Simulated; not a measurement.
## Molecular dynamics of Be8H15O16, charge -1

Input file:

```yaml
crystal:
  lattice:
    - [-4.5259, -4.6314, 0.0]
    - [4.5259, -4.6314, 0.0]
    - [0.0, 0.0, 7.0193]
  atoms:
    - { symbol: Be, position: [0.13170955, 0.20944173, 0.62136821] }
    - { symbol: Be, position: [0.13462594, 0.55639827, 0.12110952] }
    - { symbol: Be, position: [0.86104042, 0.3755534, 0.33455503] }
    - { symbol: Be, position: [0.89095935, 0.89130333, 0.86461362] }
    - { symbol: H, position: [0.34118768, 0.56922388, 0.60039231] }
    - { symbol: H, position: [0.96006791, 0.14983951, 0.16381482] }
    - { symbol: H, position: [0.92335124, 0.68956336, 0.39168134] }
    - { symbol: H, position: [0.83346402, 0.56485065, 0.92684755] }
    - { symbol: H, position: [0.08964738, 0.50996991, 0.81799314] }
    - { symbol: H, position: [0.06067769, 0.91850551, 0.19808008] }
    - { symbol: H, position: [0.71748103, 0.42701171, 0.72381537] }
    - { symbol: O, position: [0.38575986, 0.52730218, 0.05841422] }
    - { symbol: O, position: [0.89092961, 0.19198944, 0.52765018] }
    - { symbol: O, position: [0.96796816, 0.61390722, 0.89666911] }
    - { symbol: O, position: [0.80750297, 0.62050511, 0.46061419] }
    - { symbol: O, position: [0.20953174, 0.4022526, 0.76442205] }
    - { symbol: O, position: [0.05600545, 0.38706265, 0.23028711] }
    - { symbol: O, position: [0.14526112, 0.7922444, 0.21877372] }
    - { symbol: O, position: [0.62821875, 0.49626141, 0.79841067] }
    - { symbol: Be, position: [0.64269751, 0.69467999, 0.60390837] }
    - { symbol: Be, position: [0.62586489, 0.06186235, 0.14920133] }
    - { symbol: Be, position: [0.31619911, 0.86137617, 0.39591187] }
    - { symbol: Be, position: [0.42551751, 0.36601987, 0.88762805] }
    - { symbol: H, position: [0.77769504, 0.12691848, 0.58392378] }
    - { symbol: H, position: [0.44454608, 0.65577965, 0.0510767] }
    - { symbol: H, position: [0.38352075, 0.17955977, 0.41450928] }
    - { symbol: H, position: [0.33216252, 0.05410299, 0.99790773] }
    - { symbol: H, position: [0.55223744, 0.98349369, 0.81384361] }
    - { symbol: H, position: [0.59769914, 0.77028812, 0.28894502] }
    - { symbol: H, position: [0.52582449, 0.38800685, 0.22836095] }
    - { symbol: H, position: [0.16888641, 0.92050787, 0.71254636] }
    - { symbol: O, position: [0.86641198, 0.04271232, 0.09563127] }
    - { symbol: O, position: [0.40561618, 0.65502966, 0.51594799] }
    - { symbol: O, position: [0.46272044, 0.0764679, 0.95411102] }
    - { symbol: O, position: [0.256431, 0.10920986, 0.44304439] }
    - { symbol: O, position: [0.67974939, 0.90152424, 0.7359031] }
    - { symbol: O, position: [0.51263655, 0.88084311, 0.25027025] }
    - { symbol: O, position: [0.62618112, 0.27643911, 0.25794349] }
    - { symbol: O, position: [0.09253716, 1.00458484, 0.79201497] }
total_charge: -1
basis:
  ecutwfc: 420.0
kpoints:
  mp_grid: { grid: [2, 2, 2] }
hamiltonian:
  xc: pbesol
scf:
  occupations: { method: fermi_dirac, width: 0.05 }
  lower_state_search: "off"
  max_iter: 62
md:
  timestep: 2.0
  n_steps: 60
  ensemble: nvt_nose_hoover
  temperature: 1920.0
  initial_velocities: maxwell_boltzmann
  seed: 505412
  nose_hoover: { tau: 50.0, chain_length: 5 }
```

Run as:

```bash
$ dft run input.yaml --threads 1 --pin off --max-ram 3072MiB --backend cpu --events-out ev --progress --plain --runs-dir out
```

It goes on from the last frame of an earlier run, with new velocities.

Output, in part (one step line in 2):

```
md step     0: t =     0.00 fs  T =  1920.0 K  F+E_penalty+E_count = -9948.36657067 eV  E_kin = 9.430810 eV  conserved = -9938.93576115 eV  (10 SCF iters)
md step     2: t =     4.00 fs  T =  1746.7 K  F+E_penalty+E_count = -9944.56637487 eV  E_kin = 8.579346 eV  conserved = -9935.99037414 eV  (11 SCF iters)
md step     4: t =     8.00 fs  T =  1351.7 K  F+E_penalty+E_count = -9942.28069338 eV  E_kin = 6.639147 eV  conserved = -9935.65967105 eV  (11 SCF iters)
md step     6: t =    12.00 fs  T =  1384.2 K  F+E_penalty+E_count = -9942.73303792 eV  E_kin = 6.798849 eV  conserved = -9935.98871571 eV  (11 SCF iters)
md step     8: t =    16.00 fs  T =  2015.2 K  F+E_penalty+E_count = -9945.93214080 eV  E_kin = 9.898437 eV  conserved = -9936.15646930 eV  (11 SCF iters)
md step    10: t =    20.00 fs  T =  2269.8 K  F+E_penalty+E_count = -9946.85527353 eV  E_kin = 11.149158 eV  conserved = -9935.92188883 eV  (11 SCF iters)
md step    12: t =    24.00 fs  T =  3660.3 K  F+E_penalty+E_count = -9943.99993079 eV  E_kin = 17.978962 eV  conserved = -9926.31266037 eV  (22 SCF iters)
md step    14: t =    28.00 fs  T = 549948.5 K  F+E_penalty+E_count = -9936.03037698 eV  E_kin = 2701.281004 eV  conserved = -6545.86937115 eV  (16 SCF iters)
md step    16: t =    32.00 fs  T = 264870.9 K  F+E_penalty+E_count = -9930.47726616 eV  E_kin = 1301.013968 eV  conserved = -6560.57532312 eV  (13 SCF iters)
md step    18: t =    36.00 fs  T = 132546.6 K  F+E_penalty+E_count = -9925.89169454 eV  E_kin = 651.053224 eV  conserved = -6671.95178963 eV  (23 SCF iters)
md step    20: t =    40.00 fs  T = 88736.5 K  F+E_penalty+E_count = -9926.04768492 eV  E_kin = 435.863127 eV  conserved = -6644.03577195 eV  (11 SCF iters)
md step    22: t =    44.00 fs  T = 1326722.8 K  F+E_penalty+E_count = -9928.68581175 eV  E_kin = 6516.703185 eV  conserved = 3384.25528434 eV  (21 SCF iters)
md step    24: t =    48.00 fs  T = 481898.2 K  F+E_penalty+E_count = -9905.58190020 eV  E_kin = 2367.025916 eV  conserved = 3787.41604388 eV  (15 SCF iters)
md step    26: t =    52.00 fs  T = 236819.7 K  F+E_penalty+E_count = -9907.81658670 eV  E_kin = 1163.230109 eV  conserved = 4093.51256708 eV  (19 SCF iters)
md step    28: t =    56.00 fs  T = 125005.9 K  F+E_penalty+E_count = -9914.91990484 eV  E_kin = 614.014009 eV  conserved = 4042.78848343 eV  (17 SCF iters)
md step    30: t =    60.00 fs  T = 82335.7 K  F+E_penalty+E_count = -9924.57355887 eV  E_kin = 404.423010 eV  conserved = 4070.18305775 eV  (18 SCF iters)
md step    32: t =    64.00 fs  T = 48980.6 K  F+E_penalty+E_count = -9918.95033176 eV  E_kin = 240.586871 eV  conserved = 4043.13798612 eV  (15 SCF iters)
md step    34: t =    68.00 fs  T = 31002.2 K  F+E_penalty+E_count = -9916.65989355 eV  E_kin = 152.279139 eV  conserved = 4018.57618665 eV  (20 SCF iters)
md step    36: t =    72.00 fs  T = 25031.7 K  F+E_penalty+E_count = -9866.63269607 eV  E_kin = 122.952752 eV  conserved = 4077.39050505 eV  (17 SCF iters)
md step    38: t =    76.00 fs  T = 829953.4 K  F+E_penalty+E_count = -9913.78811503 eV  E_kin = 4076.631709 eV  conserved = 9762.18838602 eV  (20 SCF iters)
md step    40: t =    80.00 fs  T = 293345.3 K  F+E_penalty+E_count = -9915.66228353 eV  E_kin = 1440.877027 eV  conserved = 9598.16636481 eV  (20 SCF iters)
md step    42: t =    84.00 fs  T = 150920.7 K  F+E_penalty+E_count = -9917.29411205 eV  E_kin = 741.304169 eV  conserved = 9622.20305714 eV  (24 SCF iters)
md step    44: t =    88.00 fs  T = 92095.7 K  F+E_penalty+E_count = -9921.12116975 eV  E_kin = 452.363007 eV  conserved = 9640.65362105 eV  (13 SCF iters)
md step    46: t =    92.00 fs  T = 61063.7 K  F+E_penalty+E_count = -9922.77073826 eV  E_kin = 299.937570 eV  conserved = 9649.20854839 eV  (13 SCF iters)
md step    48: t =    96.00 fs  T = 42269.8 K  F+E_penalty+E_count = -9922.72211553 eV  E_kin = 207.624149 eV  conserved = 9648.64988461 eV  (16 SCF iters)
md step    50: t =   100.00 fs  T = 30966.5 K  F+E_penalty+E_count = -9921.31112625 eV  E_kin = 152.103718 eV  conserved = 9651.34990903 eV  (18 SCF iters)
md step    52: t =   104.00 fs  T = 28550.0 K  F+E_penalty+E_count = -9921.78585482 eV  E_kin = 140.234312 eV  conserved = 9679.14501012 eV  (18 SCF iters)
md step    54: t =   108.00 fs  T = 20354.4 K  F+E_penalty+E_count = -9914.33186082 eV  E_kin = 99.978554 eV  conserved = 9677.49242989 eV  (14 SCF iters)
md step    56: t =   112.00 fs  T = 18685.0 K  F+E_penalty+E_count = -9915.89110076 eV  E_kin = 91.778682 eV  conserved = 9688.86445557 eV  (18 SCF iters)
md step    58: t =   116.00 fs  T = 94682.8 K  F+E_penalty+E_count = -9896.74519570 eV  E_kin = 465.070318 eV  conserved = 10130.40764756 eV  (19 SCF iters)
md step    60: t =   120.00 fs  T = 212394.1 K  F+E_penalty+E_count = -9896.53521273 eV  E_kin = 1043.254172 eV  conserved = 11359.85019905 eV  (25 SCF iters)
```

All steps were run. The conserved energy changed by up to 550000 meV per atom, so the integration failed: the time step of 2 fs is too long for the fastest motions that this run met, and the later frames carry no physical meaning.

Mean squared displacements from the first frame to the last, about the centre of mass: Be 2.82 Å², H 1278.44 Å², O 4.48 Å².

Last frame:

```xyz
39
Lattice="-4.5259 -4.6314 0.0000 4.5259 -4.6314 0.0000 0.0000 0.0000 7.0193" Properties=species:S:1:pos:R:3
Be -1.047 -1.559 4.466
Be 2.250 -3.182 0.541
Be -1.633 -5.479 2.256
Be 0.463 -8.441 5.568
H 1.810 -3.597 3.827
H -3.309 -6.061 0.033
H -0.654 -7.785 2.131
H -1.226 -6.474 5.995
H 3.234 -3.719 5.541
H 4.976 -4.227 0.719
H -2.120 -4.899 6.195
O -1.290 -3.120 -2.278
O -2.450 -5.444 4.001
O -1.411 -7.681 6.217
O -0.763 -6.761 2.653
O -5.747 -1.141 8.020
O 1.442 -1.917 1.347
O 3.185 -4.096 1.316
O -1.178 -5.201 6.057
Be 0.561 -10.419 3.324
Be -2.391 -3.165 1.176
Be 2.368 -5.381 2.551
Be -0.085 -4.276 6.615
H -2.354 -4.479 4.205
H 1.379 -4.420 -0.174
H -1.367 -3.436 3.839
H 43.052 -83.356 49.999
H 1.218 -6.390 4.900
H 6.633 -13.806 12.945
H 55.532 66.457 -3.851
H -10.606 3.650 -0.895
O -3.312 -4.008 0.030
O 1.623 -4.622 3.613
O -0.811 -3.011 7.211
O -0.649 -1.430 2.853
O 0.615 -7.182 4.865
O 2.066 -6.322 1.344
O -1.807 -3.966 2.190
O 4.111 -4.812 5.009
```

Time of the run: 17 min on 1 thread of Arm Neoverse V2 (shared host), peak memory 0.68 GiB.
